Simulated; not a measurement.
# WC6O6: relaxing cell and atoms

The task, for WC6O6: one run (relaxing cell and atoms).

Program: an electronic-structure code. Level of theory: DFT PBE, scalar-relativistic, plane waves, PAW. These are calculated values, not measurements.

## Step 1: Starting point

The structure is orthorhombic, space group Pnma (No. 62). Conventional cell: a = 12.166 Å, b = 11.583 Å, c = 6.580 Å, α = 90.00°, β = 90.00°, γ = 90.00°. W (site symmetry m) is surrounded by 6 C at 2.08 to 2.09 Å. C (site symmetry 1) is surrounded by 1 O at 1.16 Å. C (site symmetry m) has 1 O at 1.16 Å as nearest neighbours. Around O (site symmetry 1) lie 1 C at 1.16 Å. Around O (site symmetry m) lie 1 C at 1.16 Å. Only part of the 9 independent sites is listed.

Structure file:

```
W C O
1.0
    12.16581    0.00000    0.00000
     0.00000   11.58306    0.00000
     0.00000    0.00000    6.58041
W C O
4 24 24
Direct
  0.87271 0.75000 0.93759
  0.12729 0.25000 0.06241
  0.37271 0.75000 0.56241
  0.62729 0.25000 0.43759
  0.22741 0.37803 0.93798
  0.47459 0.62325 0.68526
  0.72741 0.12197 0.56202
  0.77777 0.75000 0.67415
  0.22223 0.25000 0.32585
  0.52541 0.37675 0.31474
  0.53269 0.25000 0.70136
  0.03269 0.25000 0.79864
  0.96731 0.75000 0.20136
  0.72223 0.25000 0.17415
  0.02541 0.37675 0.18526
  0.22741 0.12197 0.93798
  0.77259 0.87803 0.06202
  0.97459 0.62325 0.81474
  0.27259 0.62197 0.43799
  0.77259 0.62197 0.06202
  0.46731 0.75000 0.29864
  0.97459 0.87675 0.81474
  0.72741 0.37803 0.56202
  0.27777 0.75000 0.82585
  0.52541 0.12325 0.31474
  0.02541 0.12325 0.18526
  0.47459 0.87675 0.68526
  0.27259 0.87803 0.43799
  0.53218 0.94681 0.75262
  0.48068 0.25000 0.84929
  0.46782 0.05319 0.24738
  0.96782 0.44681 0.25262
  0.51932 0.75000 0.15071
  0.01932 0.75000 0.34929
  0.53218 0.55319 0.75262
  0.72538 0.75000 0.52654
  0.03218 0.55319 0.74738
  0.27462 0.25000 0.47346
  0.21761 0.94993 0.36938
  0.28239 0.05006 0.86938
  0.78239 0.05006 0.63062
  0.28239 0.44993 0.86938
  0.03218 0.94681 0.74738
  0.46782 0.44681 0.24738
  0.71761 0.55007 0.13062
  0.71761 0.94993 0.13062
  0.98068 0.25000 0.65071
  0.78239 0.44993 0.63062
  0.96782 0.05319 0.25262
  0.22538 0.75000 0.97346
  0.21761 0.55007 0.36938
  0.77462 0.25000 0.02654
```

The structure rests on an entry of the Materials Project (structure only); cell or positions may have been set otherwise for this series.

## Step 2: Relaxing cell and atoms: WC6O6, no spin

File input.yaml:

```yaml
crystal:
  lattice:
    - [12.165806, 0.0, 0.0]
    - [0.0, 11.583064, 0.0]
    - [0.0, 0.0, 6.580408]
  atoms:
    - { symbol: W, position: [0.872708, 0.75, 0.937589] }
    - { symbol: W, position: [0.127292, 0.25, 0.062411] }
    - { symbol: W, position: [0.372708, 0.75, 0.562411] }
    - { symbol: W, position: [0.627292, 0.25, 0.437589] }
    - { symbol: C, position: [0.227408, 0.378032, 0.937985] }
    - { symbol: C, position: [0.474587, 0.623247, 0.685258] }
    - { symbol: C, position: [0.727408, 0.121968, 0.562015] }
    - { symbol: C, position: [0.777772, 0.75, 0.67415] }
    - { symbol: C, position: [0.222228, 0.25, 0.32585] }
    - { symbol: C, position: [0.525413, 0.376753, 0.314742] }
    - { symbol: C, position: [0.532688, 0.25, 0.701362] }
    - { symbol: C, position: [0.032688, 0.25, 0.798638] }
    - { symbol: C, position: [0.967312, 0.75, 0.201362] }
    - { symbol: C, position: [0.722228, 0.25, 0.17415] }
    - { symbol: C, position: [0.025413, 0.376753, 0.185258] }
    - { symbol: C, position: [0.227408, 0.121968, 0.937985] }
    - { symbol: C, position: [0.772592, 0.878032, 0.062015] }
    - { symbol: C, position: [0.974587, 0.623247, 0.814742] }
    - { symbol: C, position: [0.272592, 0.621968, 0.437985] }
    - { symbol: C, position: [0.772592, 0.621968, 0.062015] }
    - { symbol: C, position: [0.467312, 0.75, 0.298638] }
    - { symbol: C, position: [0.974587, 0.876753, 0.814742] }
    - { symbol: C, position: [0.727408, 0.378032, 0.562015] }
    - { symbol: C, position: [0.277772, 0.75, 0.82585] }
    - { symbol: C, position: [0.525413, 0.123247, 0.314742] }
    - { symbol: C, position: [0.025413, 0.123247, 0.185258] }
    - { symbol: C, position: [0.474587, 0.876753, 0.685258] }
    - { symbol: C, position: [0.272592, 0.878032, 0.437985] }
    - { symbol: O, position: [0.532176, 0.946813, 0.752617] }
    - { symbol: O, position: [0.480681, 0.25, 0.849286] }
    - { symbol: O, position: [0.467824, 0.053187, 0.247383] }
    - { symbol: O, position: [0.967824, 0.446813, 0.252617] }
    - { symbol: O, position: [0.519319, 0.75, 0.150714] }
    - { symbol: O, position: [0.019319, 0.75, 0.349286] }
    - { symbol: O, position: [0.532176, 0.553187, 0.752617] }
    - { symbol: O, position: [0.725384, 0.75, 0.526541] }
    - { symbol: O, position: [0.032176, 0.553187, 0.747383] }
    - { symbol: O, position: [0.274616, 0.25, 0.473459] }
    - { symbol: O, position: [0.217606, 0.949935, 0.36938] }
    - { symbol: O, position: [0.282394, 0.050065, 0.86938] }
    - { symbol: O, position: [0.782394, 0.050065, 0.63062] }
    - { symbol: O, position: [0.282394, 0.449935, 0.86938] }
    - { symbol: O, position: [0.032176, 0.946813, 0.747383] }
    - { symbol: O, position: [0.467824, 0.446813, 0.247383] }
    - { symbol: O, position: [0.717606, 0.550065, 0.13062] }
    - { symbol: O, position: [0.717606, 0.949935, 0.13062] }
    - { symbol: O, position: [0.980681, 0.25, 0.650714] }
    - { symbol: O, position: [0.782394, 0.449935, 0.63062] }
    - { symbol: O, position: [0.967824, 0.053187, 0.252617] }
    - { symbol: O, position: [0.225384, 0.75, 0.973459] }
    - { symbol: O, position: [0.217606, 0.550065, 0.36938] }
    - { symbol: O, position: [0.774616, 0.25, 0.026541] }
scf:
  occupations: { method: gaussian, width: 0.05 }
output:
  forces: true
  stress: true
  eigenvalues: true
  write_density: true
  write_potential: true
  elf: true
  volumetric_format: npy
kpoints:
  mp_grid: { grid: [2, 2, 4] }
hamiltonian:
  xc: pbe
relax:
  cell: {}
  f_tol: 0.01
```

Started as:

```sh
$ dft run input.yaml --threads 8 --pin off --max-ram 24576MiB --backend cpu --events-out ev --progress --plain --runs-dir out
```

Standard output:

```text
Warning: RAYON_NUM_THREADS=8 ignored (pool sized by the plan → 8); use --threads N
Engine: dft, aarch64-unknown-linux-gnu
Pseudopotentials: kind: paw
Pseudopotential: W, paw, valence charge 14, recommended cutoff 420 eV (normal), W.paw
Pseudopotential: C, paw, valence charge 4, recommended cutoff 420 eV (normal), C.paw
Pseudopotential: O, paw, valence charge 6, recommended cutoff 420 eV (normal), O.paw
Functional definition: PBE
  parameter kappa = 0.804
  parameter beta = 0.06672455060314922
  exchange = pbe_x(kappa = kappa, mu = beta*pi^2/3)
  correlation = pbe_c(beta = beta)
Crystal: 52 atoms, lattice volume = 927.293 Å³
Basis set: ecut = 420 eV, 18043 PW (Γ), exchange–correlation on 180×160×90 points (8 copies of the dense FFT grid, shifted against one another)
Bands: 200, of which v1, the nominal top of the filled ones, is band 148 counted from 1 (147 counted from 0)
Symmetry: 8 space group operations
Space group: Pnma (ITA 62), of the structure as read, at distance tolerance 9.8e-5 Å
k-points: 12 of 16
Non-local potential: W, projectors of the file, l = 0: 3, l = 1: 2, l = 2: 2, l = 3: 1
Non-local potential: C, projectors of the file, l = 0: 2, l = 1: 2, l = 2: 1
Non-local potential: O, projectors of the file, l = 0: 2, l = 1: 2, l = 2: 1
PAW form: soft (Blöchl's): semilocal exchange-correlation on the pseudo side does not see the compensation charge
PAW one-centre angular grid: W, 590 points (default); XC on 64 Gauss nodes
PAW one-centre angular grid: C, 110 points (default); XC on 64 Gauss nodes
PAW one-centre angular grid: O, 110 points (default); XC on 64 Gauss nodes
Initial density: superposition of atomic densities (neutral atoms: chi_scale 0, normalization atom), corrected by the library's trained network
Initial wavefunctions: pseudopotential atomic-orbital guess
Functional: x = pbe(κ = 0.804, μ = 0.2195149727645171), c = pbe(β = 0.06672455060314922)
SCF iter   1: F=—  HF=-61160.752427 eV  |F-HF|=—  |Δ(HF+E_count)|=         —  Δρ=2.07e-2  dr2=1.02e1  ethr=1.77e-3  ⟨swp⟩=6.3  Hψ=9620  notcnv=0  defer=56
preconditioner: auto → Resta (q_TF=auto, 2.255 Å⁻¹)  ε∞=3.4  [insulator: Δε(μ)=3.479 eV  Ē_g=12.916 eV  σ=0.050 eV  W_gap=1.00  n_scr=184 (ndim 8)  ℏωp=19.8 eV  f_vac=0.231  D(μ)=0.00/eV (n_scr^D=0)  ε∞_Penn≈3.4]
SCF iter   2: F=—  HF=-61159.374378 eV  |F-HF|=—  |Δ(HF+E_count)|=    1.38e0  Δρ=1.24e-2  dr2=1.95e0  ethr=1.77e-3  ⟨swp⟩=3.0  Hψ=4344  notcnv=0  defer=480
SCF iter   3: F=—  HF=-61159.030449 eV  |F-HF|=—  |Δ(HF+E_count)|=   3.44e-1  Δρ=3.07e-3  dr2=1.08e-1  ethr=6.59e-4  ⟨swp⟩=2.0  Hψ=2898  notcnv=0  defer=486
SCF iter   4: F=—  HF=-61159.021397 eV  |F-HF|=—  |Δ(HF+E_count)|=   9.05e-3  Δρ=1.86e-3  dr2=2.96e-2  ethr=3.64e-5  ⟨swp⟩=2.0  Hψ=3690  notcnv=0  defer=486
SCF iter   5: F=—  HF=-61159.017473 eV  |F-HF|=—  |Δ(HF+E_count)|=   3.92e-3  Δρ=3.87e-4  dr2=1.27e-3  ethr=9.99e-6  ⟨swp⟩=2.0  Hψ=3210  notcnv=0  defer=486
SCF iter   6: F=—  HF=-61159.018101 eV  |F-HF|=—  |Δ(HF+E_count)|=   6.28e-4  Δρ=1.48e-4  dr2=2.82e-4  ethr=4.30e-7  ⟨swp⟩=2.0  Hψ=3690  notcnv=0  defer=486
SCF iter   7: F=—  HF=-61159.018105 eV  |F-HF|=—  |Δ(HF+E_count)|=   4.63e-6  Δρ=8.28e-5  dr2=5.98e-5  ethr=9.51e-8  ⟨swp⟩=2.0  Hψ=3460  notcnv=0  defer=486
SCF iter   8: F=—  HF=-61159.018483 eV  |F-HF|=—  |Δ(HF+E_count)|=   3.78e-4  Δρ=3.26e-5  dr2=7.75e-6  ethr=2.02e-8  ⟨swp⟩=2.0  Hψ=3498  notcnv=0  defer=486
SCF iter   9: F=—  HF=-61159.018485 eV  |F-HF|=—  |Δ(HF+E_count)|=   1.43e-6  Δρ=1.03e-5  dr2=1.52e-6  ethr=2.62e-9  ⟨swp⟩=2.0  Hψ=3690  notcnv=0  defer=486
SCF iter  10: F=-61159.018485 eV  HF=-61159.018485 eV  |F-HF|=5.66e-8  |Δ(HF+E_count)|=   1.08e-7  Δρ=2.63e-6  dr2=9.59e-8  ethr=3.38e-11  ⟨swp⟩=15.8  Hψ=21125  notcnv=0
SCF 1 converged in 10 iterations: F = -61159.018485 eV  dr2 = 9.59e-8
relax step   1: F+E_penalty+E_count = -61159.01848481 eV  Δ(F+E_penalty+E_count) = +0.000e0 eV  max|allowed force component| = 7.671e-1 eV/Å  Δτ_max = 0.0000 Å  P = -2.596 GPa  Ω = 927.293 Å³  (10 SCF iters, dr2 threshold 1.00e-7 eV, accepted)
[... 93 lines left out ...]
  cell:  # Å, volume = 1074.8365 Å³
    - [12.82424963536202, 1.62185773762334e-32, 8.241440059330453e-32]
    - [1.5441707663089772e-32, 12.11537224803539, 6.252534484533565e-17]
    - [4.4577431283992683e-32, 3.55210227123847e-17, 6.9178903562519904]
  atoms:
    - { symbol: W, position: [0.8710557844334597, 0.75, 0.9432725876423227] }
    - { symbol: W, position: [0.1289442155665405, 0.25, 0.05672741235767719] }
    - { symbol: W, position: [0.37105578443345955, 0.75, 0.5567274123576772] }
    - { symbol: W, position: [0.6289442155665405, 0.25, 0.44327258764232286] }
    - { symbol: C, position: [0.22293776292437673, 0.3707217141605097, 0.9407448156264419] }
    - { symbol: C, position: [0.46616323113754193, 0.6303554429036149, 0.6719363267235348] }
    - { symbol: C, position: [0.7229377629243766, 0.12927828583949022, 0.5592551843735581] }
    - { symbol: C, position: [0.7827844322702716, 0.75, 0.6955994058287492] }
    - { symbol: C, position: [0.2172155677297287, 0.25, 0.3044005941712508] }
    - { symbol: C, position: [0.5338367688624581, 0.36964455709638505, 0.32806367327646546] }
    - { symbol: C, position: [0.5411674654238177, 0.25, 0.6919854114182176] }
    - { symbol: C, position: [0.04116746542381757, 0.25, 0.8080145885817825] }
    - { symbol: C, position: [0.9588325345761824, 0.75, 0.19198541141821768] }
    - { symbol: C, position: [0.7172155677297285, 0.25, 0.19559940582874916] }
    - { symbol: C, position: [0.033836768862458136, 0.36964455709638505, 0.17193632672353465] }
    - { symbol: C, position: [0.22293776292437673, 0.12927828583949022, 0.9407448156264419] }
    - { symbol: C, position: [0.7770622370756234, 0.8707217141605096, 0.059255184373558104] }
    - { symbol: C, position: [0.966163231137542, 0.6303554429036149, 0.8280636732764654] }
    - { symbol: C, position: [0.27706223707562333, 0.6292782858394901, 0.440744815626442] }
    - { symbol: C, position: [0.7770622370756234, 0.6292782858394901, 0.059255184373558104] }
    - { symbol: C, position: [0.4588325345761825, 0.75, 0.3080145885817825] }
    - { symbol: C, position: [0.966163231137542, 0.8696445570963851, 0.8280636732764654] }
    - { symbol: C, position: [0.7229377629243766, 0.3707217141605097, 0.5592551843735581] }
    - { symbol: C, position: [0.2827844322702714, 0.75, 0.8044005941712509] }
    - { symbol: C, position: [0.5338367688624581, 0.13035544290361495, 0.32806367327646546] }
    - { symbol: C, position: [0.033836768862458136, 0.13035544290361495, 0.17193632672353465] }
    - { symbol: C, position: [0.46616323113754193, 0.8696445570963851, 0.6719363267235348] }
    - { symbol: C, position: [0.27706223707562333, 0.8707217141605096, 0.440744815626442] }
    - { symbol: O, position: [0.5201081880724585, 0.9364670122933026, 0.7356882779657534] }
    - { symbol: O, position: [0.4924339681384609, 0.25, 0.8319848820951428] }
    - { symbol: O, position: [0.4798918119275415, 0.06353298770669707, 0.26431172203424663] }
    - { symbol: O, position: [0.9798918119275416, 0.4364670122933029, 0.23568827796575337] }
    - { symbol: O, position: [0.5075660318615391, 0.75, 0.1680151179048572] }
    - { symbol: O, position: [0.007566031861539084, 0.75, 0.3319848820951429] }
    - { symbol: O, position: [0.5201081880724585, 0.563532987706697, 0.7356882779657534] }
    - { symbol: O, position: [0.733234016944548, 0.75, 0.5564294535304182] }
    - { symbol: O, position: [0.020108188072458483, 0.563532987706697, 0.7643117220342467] }
    - { symbol: O, position: [0.2667659830554523, 0.25, 0.443570546469582] }
    - { symbol: O, position: [0.22505994102879592, 0.9387407981284682, 0.37561258701619266] }
    - { symbol: O, position: [0.27494005897120405, 0.06125920187153202, 0.8756125870161923] }
    - { symbol: O, position: [0.7749400589712044, 0.06125920187153202, 0.6243874129838078] }
    - { symbol: O, position: [0.27494005897120405, 0.4387407981284679, 0.8756125870161923] }
    - { symbol: O, position: [0.020108188072458483, 0.9364670122933026, 0.7643117220342467] }
    - { symbol: O, position: [0.4798918119275415, 0.4364670122933029, 0.2643117220342466] }
    - { symbol: O, position: [0.7250599410287957, 0.561259201871532, 0.12438741298380747] }
    - { symbol: O, position: [0.7250599410287957, 0.9387407981284682, 0.12438741298380747] }
    - { symbol: O, position: [0.992433968138461, 0.25, 0.6680151179048573] }
    - { symbol: O, position: [0.7749400589712044, 0.4387407981284679, 0.6243874129838077] }
    - { symbol: O, position: [0.9798918119275416, 0.06353298770669707, 0.23568827796575337] }
    - { symbol: O, position: [0.23323401694454776, 0.75, 0.943570546469582] }
    - { symbol: O, position: [0.22505994102879592, 0.561259201871532, 0.37561258701619266] }
    - { symbol: O, position: [0.7667659830554521, 0.25, 0.056429453530418144] }
```

Run time: 13 min. Hardware: 8 threads of Arm Neoverse V2, shared host; peak memory 8.7 GiB.

The steps of the relaxation:

| step | E - E(step 1) (eV/cell) | largest force component (eV/Å) | pressure (GPa) | volume (Å³) |
| --- | --- | --- | --- | --- |
| 1 | 0.0000 | 0.7671 | -2.60 | 927.29 |
| 2 | 0.0100 | 0.1855 | 0.60 | 1025.63 |
| 3 | -0.3122 | 0.0167 | 0.13 | 962.03 |
| 4 | -0.2786 | 0.0224 | -0.05 | 976.49 |
| 5 | -0.2768 | 0.0075 | 0.00 | 977.15 |
| 6 | -0.4681 | 0.0090 | 0.30 | 977.15 |
| 7 | -0.4206 | 0.0282 | 0.15 | 1005.17 |
| 8 | -0.3455 | 0.0226 | 0.02 | 1029.80 |
| 9 | -0.3444 | 0.0113 | 0.00 | 1030.11 |
| 10 | -0.3445 | 0.0023 | 0.00 | 1030.09 |
| 11 | -0.5382 | 0.0037 | 0.12 | 1030.09 |
| 12 | -0.4942 | 0.0025 | 0.06 | 1049.43 |
| 13 | -0.4219 | 0.0131 | 0.04 | 1072.54 |
| 14 | -0.4137 | 0.0043 | 0.00 | 1074.84 |
| 15 | -0.5591 | 0.0030 | 0.03 | 1074.84 |

Step 1 is the start. Steps 6, 11, 15 each repeat the geometry before them on a plane-wave basis chosen anew, so the energy can jump there without any move. The walk judges its steps with a correction for the finite basis (Pulay term) that this column leaves out, so accepted steps can climb here and lower ones be refused.

|  | before | after | change |
| --- | --- | --- | --- |
| a (Å) | 12.166 | 12.824 | +5.4 % |
| b (Å) | 11.583 | 12.115 | +4.6 % |
| c (Å) | 6.580 | 6.918 | +5.1 % |
| volume (Å³/atom) | 17.83 | 20.67 | +15.9 % |
| shortest distance (Å) | 1.160 | 1.152 | -0.7 % |
| space group (0.01 Å) | Pnma | Pnma | same |

The end holds layers, chains or molecules that no bond joins, and this functional has no dispersion term, so the space between them comes out too large.

The run keeps the 8 symmetry operations of the start, so it could not have lowered the symmetry.

Density in a lattice plane of the grid's cell (edges 12.82 and 6.92 Å, at 0.250 of the third edge), which holds W and C and O.

Ten even steps from ' ' (0.00 e/Å³) to '@' (6.49 e/Å³):
```
  ....                ::==..                    
::::..                ==@@--                    
@@--                    ::::..                ==
==..                      ....                ::
            ++==            --##++              
          ::%%++            ==%%**              
        ..::::                ......            
      ......                    ..::::          
    ==##++                        ::%%++        
    --%%++                          ++==        
```
Columns run along the first of these edges and rows up along the second, over one cell in 24 and 10 even steps from the bottom left corner. Atoms in the plane (fractional): W at (0.13, 0.06), W at (0.63, 0.44), C at (0.22, 0.30), C at (0.54, 0.69), C at (0.04, 0.81), C at (0.72, 0.20), O at (0.49, 0.83), O at (0.27, 0.44), O at (0.99, 0.67), O at (0.77, 0.06).

ELF in the same plane.

Ten even steps from ' ' (0.00) to '@' (0.91):
```
%%@@**::::::::      ##@@@@%%--    --**##--    --
##  %%##::..      ..##%%++%%++::            ::**
==%%++::            ::****..%%##::..      ..##%%
@@%%--    --####--    --%%@@##::::--::      ##@@
**--    ::##%%@@%%..  ..--::****##::::..    ..++
      ::++%%##%%%%..  ..::::##==##::::..        
  ..::++@@::++**::      ::--::--==@@@@==        
::--::::--@@@@==          ..::++@@..==**::      
::::##==##::::..              ::++%%####%%..    
--::****##::::..    ..++**--    ::##@@@@%%..  ..
```
Columns run along the first of these edges and rows up along the second, over one cell in 24 and 10 even steps from the bottom left corner. Atoms in the plane (fractional): W at (0.13, 0.06), W at (0.63, 0.44), C at (0.22, 0.30), C at (0.54, 0.69), C at (0.04, 0.81), C at (0.72, 0.20), O at (0.49, 0.83), O at (0.27, 0.44), O at (0.99, 0.67), O at (0.77, 0.06).

Both are smooth fields of the valence electrons: close to the nuclei they are not physical.

Outside the cores ELF peaks at 0.92 in the shell around C, 0.6 Å from C; 0.90 beside O, off the lines to its neighbours, 0.6 Å from O; 0.84 on the C–O line, 0.6 Å from C.

## Step 3: Results

```
step  volume (Å³/atom)  pressure (GPa)  energy (eV)  gap on the mesh (eV)    time
   2             20.67             0.0   -61159.578                  3.26  13 min
```

| quantity | value |
| --- | --- |
| relaxed cell, step 2 | a = 12.824 Å, b = 12.115 Å, c = 6.918 Å, α = 90.00°, β = 90.00°, γ = 90.00° |

In words: These runs have no spin-orbit coupling; with W it would split and shift bands.

The gaps are Kohn-Sham values of a semilocal functional, not quasiparticle or optical gaps. Such gaps usually fall short of the measured ones.
